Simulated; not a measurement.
# The series with 37 electrons, Rb to Bk⁶⁰⁺, part 2 of 2

What does a rising nuclear charge do to the levels of a fixed set of electrons? The series is run ion by ion, all in [Kr] 5s1.

The radial solver; Dirac Kohn-Sham, PBE, spin-unpolarised, spherical densities, point nucleus. In the logs a row gives level, spin channel, occupation and eigenvalue; Etot, Ekin, Encl (electron-nucleus), Eh (Hartree) and Exc are energies, all in hartree; err is the last residual, it the number of iterations. The steps go on from the part before.

## 13. Yb³³⁺

Input:

```text
Z 70
configuration [Kr] 5s1 4d0 5p0
relativity Dirac
functional pbe,pbe
spin unpolarised
j_filling energy
nucleus point
c 137.035999084
```

Log:

```text
1s1/2   1   2.0000       -2297.40455972
2s1/2   1   2.0000        -430.30717356
2p1/2   1   2.0000        -412.73227020
2p3/2   1   4.0000        -374.23408426
3s1/2   1   2.0000        -133.87250589
3p1/2   1   2.0000        -126.24178361
3p3/2   1   4.0000        -117.86087482
3d3/2   1   4.0000        -105.09984192
3d5/2   1   6.0000        -103.25374088
4s1/2   1   2.0000         -59.32050003
4p1/2   1   2.0000         -56.10473881
4p3/2   1   4.0000         -53.56403829
5s1/2   1   1.0000         -33.18542960
4d3/2   1   0.0000         -48.34546594
4d5/2   1   0.0000         -47.80025411
5p1/2   1   0.0000         -31.68644696
5p3/2   1   0.0000         -30.62607158
Etot -13465.903892794184
Ekin 15039.338343050757
Encl -31515.293311980036
Eh 3251.8108663987878
Exc -241.7597902636915
err 1.4614452453201993e-09
it 14
```

5s1/2 is the highest filled level (-903.02 eV).

## 14. Ta³⁶⁺

Changes since step 13:

```diff
@@ -1,2 +1,2 @@
-Z 70
+Z 73
 configuration [Kr] 5s1 4d0 5p0
```

Log:

```text
1s1/2   1   2.0000       -2529.63874799
2s1/2   1   2.0000        -481.86859262
2p1/2   1   2.0000        -463.06702915
2p3/2   1   4.0000        -416.36005253
3s1/2   1   2.0000        -152.71916477
3p1/2   1   2.0000        -144.51919925
3p3/2   1   4.0000        -134.18821647
3d3/2   1   4.0000        -120.61345960
3d5/2   1   6.0000        -118.34454450
4s1/2   1   2.0000         -68.64347450
4p1/2   1   2.0000         -65.14956180
4p3/2   1   4.0000         -61.95339978
5s1/2   1   1.0000         -38.70230977
4d3/2   1   0.0000         -56.33001547
4d5/2   1   0.0000         -55.64226582
5p1/2   1   0.0000         -37.05769607
5p3/2   1   0.0000         -35.70598222
Etot -14856.661780119639
Ekin 16785.616148373185
Encl -34828.60185436335
Eh 3442.088020492087
Exc -255.76409462156354
err 1.4356572221654854e-09
it 14
```

5s1/2 is the highest filled level (-1053.1 eV).

## 15. Os³⁹⁺

Changes since step 14:

```diff
@@ -1,2 +1,2 @@
-Z 73
+Z 76
 configuration [Kr] 5s1 4d0 5p0
```

Log:

```text
1s1/2   1   2.0000       -2776.27926605
2s1/2   1   2.0000        -537.25000832
2p1/2   1   2.0000        -517.15935084
2p3/2   1   4.0000        -460.84518190
3s1/2   1   2.0000        -173.01939047
3p1/2   1   2.0000        -164.22728621
3p3/2   1   4.0000        -151.58927647
3d3/2   1   4.0000        -137.19120104
3d5/2   1   6.0000        -134.42988775
4s1/2   1   2.0000         -78.70330431
4p1/2   1   2.0000         -74.92180564
4p3/2   1   4.0000         -70.94241112
5s1/2   1   1.0000         -44.66413536
4d3/2   1   0.0000         -64.91119155
4d5/2   1   0.0000         -64.05496643
5p1/2   1   0.0000         -42.86956060
5p3/2   1   0.0000         -41.16747811
Etot -16329.48831464964
Ekin 18681.738464172624
Encl -38376.198078968184
Eh 3635.0573993699077
Exc -270.086099223986
err 1.3377316599322006e-09
it 14
```

The top filled level is 5s1/2, -1215.4 eV.

## 16. Au⁴²⁺

Changes since step 15:

```diff
@@ -1,2 +1,2 @@
-Z 76
+Z 79
 configuration [Kr] 5s1 4d0 5p0
```

Log:

```text
1s1/2   1   2.0000       -3038.05079102
2s1/2   1   2.0000        -596.67092039
2p1/2   1   2.0000        -575.22114866
2p3/2   1   4.0000        -507.70066183
3s1/2   1   2.0000        -194.83685581
3p1/2   1   2.0000        -185.42726026
3p3/2   1   4.0000        -170.07168722
3d3/2   1   4.0000        -154.84008025
3d5/2   1   6.0000        -151.50923970
4s1/2   1   2.0000         -89.52446056
4p1/2   1   2.0000         -85.44489890
4p3/2   1   4.0000         -80.53489210
5s1/2   1   1.0000         -51.08254026
4d3/2   1   0.0000         -74.09238751
4d5/2   1   0.0000         -73.03869324
5p1/2   1   0.0000         -49.13321258
5p3/2   1   0.0000         -47.01256529
Etot -17887.444855717138
Ekin 20742.812692467916
Encl -42176.49993115649
Eh 3831.0055015919343
Exc -284.7631186205016
err 1.1765484350670347e-09
it 14
```

Highest occupied level: 5s1/2 at -1390.0 eV.

## 17. Pb⁴⁵⁺

Changes since step 16:

```diff
@@ -1,2 +1,2 @@
-Z 79
+Z 82
 configuration [Kr] 5s1 4d0 5p0
```

Log:

```text
1s1/2   1   2.0000       -3315.77644878
2s1/2   1   2.0000        -660.38210551
2p1/2   1   2.0000        -637.49429671
2p3/2   1   4.0000        -556.93825295
3s1/2   1   2.0000        -218.24409098
3p1/2   1   2.0000        -208.18880748
3p3/2   1   4.0000        -189.64366361
3d3/2   1   4.0000        -173.56768569
3d5/2   1   6.0000        -169.58218054
4s1/2   1   2.0000        -101.13473996
4p1/2   1   2.0000         -96.74545407
4p3/2   1   4.0000         -90.73502313
5s1/2   1   1.0000         -57.97076264
4d3/2   1   0.0000         -83.87739200
4d5/2   1   0.0000         -82.59397401
5p1/2   1   0.0000         -55.86136801
5p3/2   1   0.0000         -53.24349783
Etot -19533.995132048607
Ekin 22986.774481544373
Encl -46251.17655150354
Eh 4030.2449355967
Exc -299.8379976861421
err 1.0430728622128818e-09
it 14
```

Highest occupied level: 5s1/2 at -1577.5 eV.

## 18. At⁴⁸⁺

Changes since step 17:

```diff
@@ -1,2 +1,2 @@
-Z 82
+Z 85
 configuration [Kr] 5s1 4d0 5p0
```

Log:

```text
1s1/2   1   2.0000       -3610.39598836
2s1/2   1   2.0000        -728.67144795
2p1/2   1   2.0000        -704.25615691
2p3/2   1   4.0000        -608.57014720
3s1/2   1   2.0000        -243.32399285
3p1/2   1   2.0000        -232.59151561
3p3/2   1   4.0000        -210.31394262
3d3/2   1   4.0000        -193.38212185
3d5/2   1   6.0000        -188.64833086
4s1/2   1   2.0000        -113.56577826
4p1/2   1   2.0000        -108.85375041
4p3/2   1   4.0000        -101.54731235
5s1/2   1   1.0000         -65.34386344
4d3/2   1   0.0000         -94.27034895
4d5/2   1   0.0000         -92.72147986
5p1/2   1   0.0000         -63.06849214
5p3/2   1   0.0000         -59.86275246
Etot -21273.077709785117
Ekin 25435.0985474185
Encl -50625.93744491889
Eh 4233.121670048518
Exc -315.360482333241
err 9.321849699042205e-10
it 14
```

Highest occupied level: 5s1/2 at -1778.1 eV.

## 19. Ra⁵¹⁺

Changes since step 18:

```diff
@@ -1,2 +1,2 @@
-Z 85
+Z 88
 configuration [Kr] 5s1 4d0 5p0
```

Log:

```text
1s1/2   1   2.0000       -3922.98870170
2s1/2   1   2.0000        -801.87133097
2p1/2   1   2.0000        -775.82657086
2p3/2   1   4.0000        -662.60880699
3s1/2   1   2.0000        -270.17174241
3p1/2   1   2.0000        -258.72668898
3p3/2   1   4.0000        -232.09172319
3d3/2   1   4.0000        -214.29195146
3d5/2   1   6.0000        -208.70728236
4s1/2   1   2.0000        -126.85370519
4p1/2   1   2.0000        -121.80434990
4p3/2   1   4.0000        -112.97656648
5s1/2   1   1.0000         -73.21901008
4d3/2   1   0.0000        -105.27572401
4d5/2   1   0.0000        -103.42198484
5p1/2   1   0.0000         -70.77106671
5p3/2   1   0.0000         -66.87300817
Etot -23109.197434064183
Ekin 28113.74511938813
Encl -55331.57723429614
Eh 4440.023678717106
Exc -331.3889978732778
err 8.287087308846381e-10
it 14
```

Highest occupied level: 5s1/2 at -1992.4 eV.

## 20. Pa⁵⁴⁺

Changes since step 19:

```diff
@@ -1,2 +1,2 @@
-Z 88
+Z 91
 configuration [Kr] 5s1 4d0 5p0
```

Log:

```text
1s1/2   1   2.0000       -4254.80268608
2s1/2   1   2.0000        -880.36811335
2p1/2   1   2.0000        -852.57680378
2p3/2   1   4.0000        -719.06676912
3s1/2   1   2.0000        -298.89725898
3p1/2   1   2.0000        -286.69966746
3p3/2   1   4.0000        -254.98659922
3d3/2   1   4.0000        -236.30613162
3d5/2   1   6.0000        -229.75852390
4s1/2   1   2.0000        -141.03998245
4p1/2   1   2.0000        -135.63688498
4p3/2   1   4.0000        -125.02786156
5s1/2   1   1.0000         -81.61584241
4d3/2   1   0.0000        -116.89827320
4d5/2   1   0.0000        -114.69632790
5p1/2   1   0.0000         -78.98793471
5p3/2   1   0.0000         -74.27712800
Etot -25047.54223393614
Ekin 31054.440167203364
Encl -60405.38107826027
Eh 4651.391679326111
Exc -347.9930022053484
err 1.4620857992215206e-08
it 13
```

5s1/2 is the highest filled level (-2220.9 eV).

## 21. Pu⁵⁷⁺

Changes since step 20:

```diff
@@ -1,2 +1,2 @@
-Z 91
+Z 94
 configuration [Kr] 5s1 4d0 5p0
```

Log:

```text
1s1/2   1   2.0000       -4607.29273097
2s1/2   1   2.0000        -964.61444354
2p1/2   1   2.0000        -934.94113839
2p3/2   1   4.0000        -777.95639566
3s1/2   1   2.0000        -329.62837724
3p1/2   1   2.0000        -316.63282252
3p3/2   1   4.0000        -279.00847841
3d3/2   1   4.0000        -259.43393702
3d5/2   1   6.0000        -251.80135729
4s1/2   1   2.0000        -156.17248533
4p1/2   1   2.0000        -150.39707406
4p3/2   1   4.0000        -137.70651011
5s1/2   1   1.0000         -90.55694645
4d3/2   1   0.0000        -129.14300987
4d5/2   1   0.0000        -126.54537381
5p1/2   1   0.0000         -87.74074653
5p3/2   1   0.0000         -82.07814065
Etot -27094.134433970885
Ekin 34296.438066036746
Encl -65893.0492484082
Eh 4867.73290917644
Exc -365.2561607758653
err 1.2124626945019878e-08
it 13
```

Highest occupied level: 5s1/2 at -2464.2 eV.

## 22. Bk⁶⁰⁺

Changes since step 21:

```diff
@@ -1,2 +1,2 @@
-Z 94
+Z 97
 configuration [Kr] 5s1 4d0 5p0
```

Log:

```text
1s1/2   1   2.0000       -4982.17015729
2s1/2   1   2.0000       -1055.14551249
2p1/2   1   2.0000       -1023.43213653
2p3/2   1   4.0000        -839.28954754
3s1/2   1   2.0000        -362.51501889
3p1/2   1   2.0000        -348.66948354
3p3/2   1   4.0000        -304.16747759
3d3/2   1   4.0000        -283.68486158
3d5/2   1   6.0000        -274.83479523
4s1/2   1   2.0000        -172.30691701
4p1/2   1   2.0000        -166.13804716
4p3/2   1   4.0000        -151.01802078
5s1/2   1   1.0000        -100.06847366
4d3/2   1   0.0000        -142.01516624
4d5/2   1   0.0000        -138.96996979
5p1/2   1   0.0000         -97.05454225
5p3/2   1   0.0000         -90.27921969
Etot -29256.029928472777
Ekin 37888.99744580414
Encl -71851.38594249875
Eh 5089.639286644648
Exc -383.280718422817
err 1.0091056110821065e-08
it 13
```

The top filled level is 5s1/2, -2723.0 eV.

## 23. Summary of results

The summary covers parts 1 to 2.

```
  ion  E (hartree)  ε(3d5/2) (eV)  ε(4s1/2) (eV)  ε(4p1/2) (eV)  ε(4p3/2) (eV)  ε(5s1/2) (eV)  <r>(5s1/2) (bohr)
   Rb  -2981.45270        -103.28        -31.881        -16.556        -15.678         -2.231              5.247
 Zr³⁺  -3597.22144        -205.99        -85.494        -64.152        -62.257        -25.993              2.857
 Tc⁶⁺  -4277.34809        -340.47        -158.96        -131.52        -128.09        -63.274              2.158
 Pd⁹⁺  -5022.48259        -504.18        -250.30        -216.69        -211.09        -112.24              1.769
In¹²⁺  -5833.51812        -696.18        -359.03        -319.15        -310.60        -172.38              1.510
Te¹⁵⁺  -6711.51916        -916.03        -485.03        -438.79        -426.32        -243.50              1.322
Cs¹⁸⁺   -7657.7064        -1163.5        -628.37        -575.66        -558.12        -325.56              1.178
Ce²¹⁺   -8673.4582        -1438.3        -789.25        -729.92        -705.92        -418.59              1.063
Pm²⁴⁺   -9760.3209        -1740.4        -967.91        -901.81        -869.73        -522.71             0.9690
Gd²⁷⁺  -10920.0234        -2069.7        -1164.7        -1091.7        -1049.6        -638.03             0.8901
Ho³⁰⁺  -12154.4976        -2426.1        -1380.0        -1299.8        -1245.5        -764.73             0.8228
Yb³³⁺  -13465.9039        -2809.7        -1614.2        -1526.7        -1457.6        -903.02             0.7646
Ta³⁶⁺  -14856.6618        -3220.3        -1867.9        -1772.8        -1685.8        -1053.1             0.7138
Os³⁹⁺  -16329.4883        -3658.0        -2141.6        -2038.7        -1930.4        -1215.4             0.6688
Au⁴²⁺  -17887.4449        -4122.8        -2436.1        -2325.1        -2191.5        -1390.0             0.6288
Pb⁴⁵⁺  -19533.9951        -4614.6        -2752.0        -2632.6        -2469.0        -1577.5             0.5928
At⁴⁸⁺  -21273.0777        -5133.4        -3090.3        -2962.1        -2763.2        -1778.1             0.5602
Ra⁵¹⁺  -23109.1974        -5679.2        -3451.9        -3314.5        -3074.2        -1992.4             0.5306
Pa⁵⁴⁺  -25047.5422        -6252.0        -3837.9        -3690.9        -3402.2        -2220.9             0.5034
Pu⁵⁷⁺  -27094.1344        -6851.9        -4249.7        -4092.5        -3747.2        -2464.2             0.4784
Bk⁶⁰⁺  -29256.0299        -7478.6        -4688.7        -4520.8        -4109.4        -2723.0             0.4553
```

Between Rb and Bk⁶⁰⁺, 5s1/2 binds 1220 times more strongly and its mean radius falls by a factor 11.5. The order of these tabulated levels, which need not hold every outer shell, does not change along the series. The configuration is held, so it need not be the ground state of every ion.

Timing: 21 timed runs behind this took 0.14 to 0.17 s of wall time each (median 0.15 s), on one thread (processor not recorded).
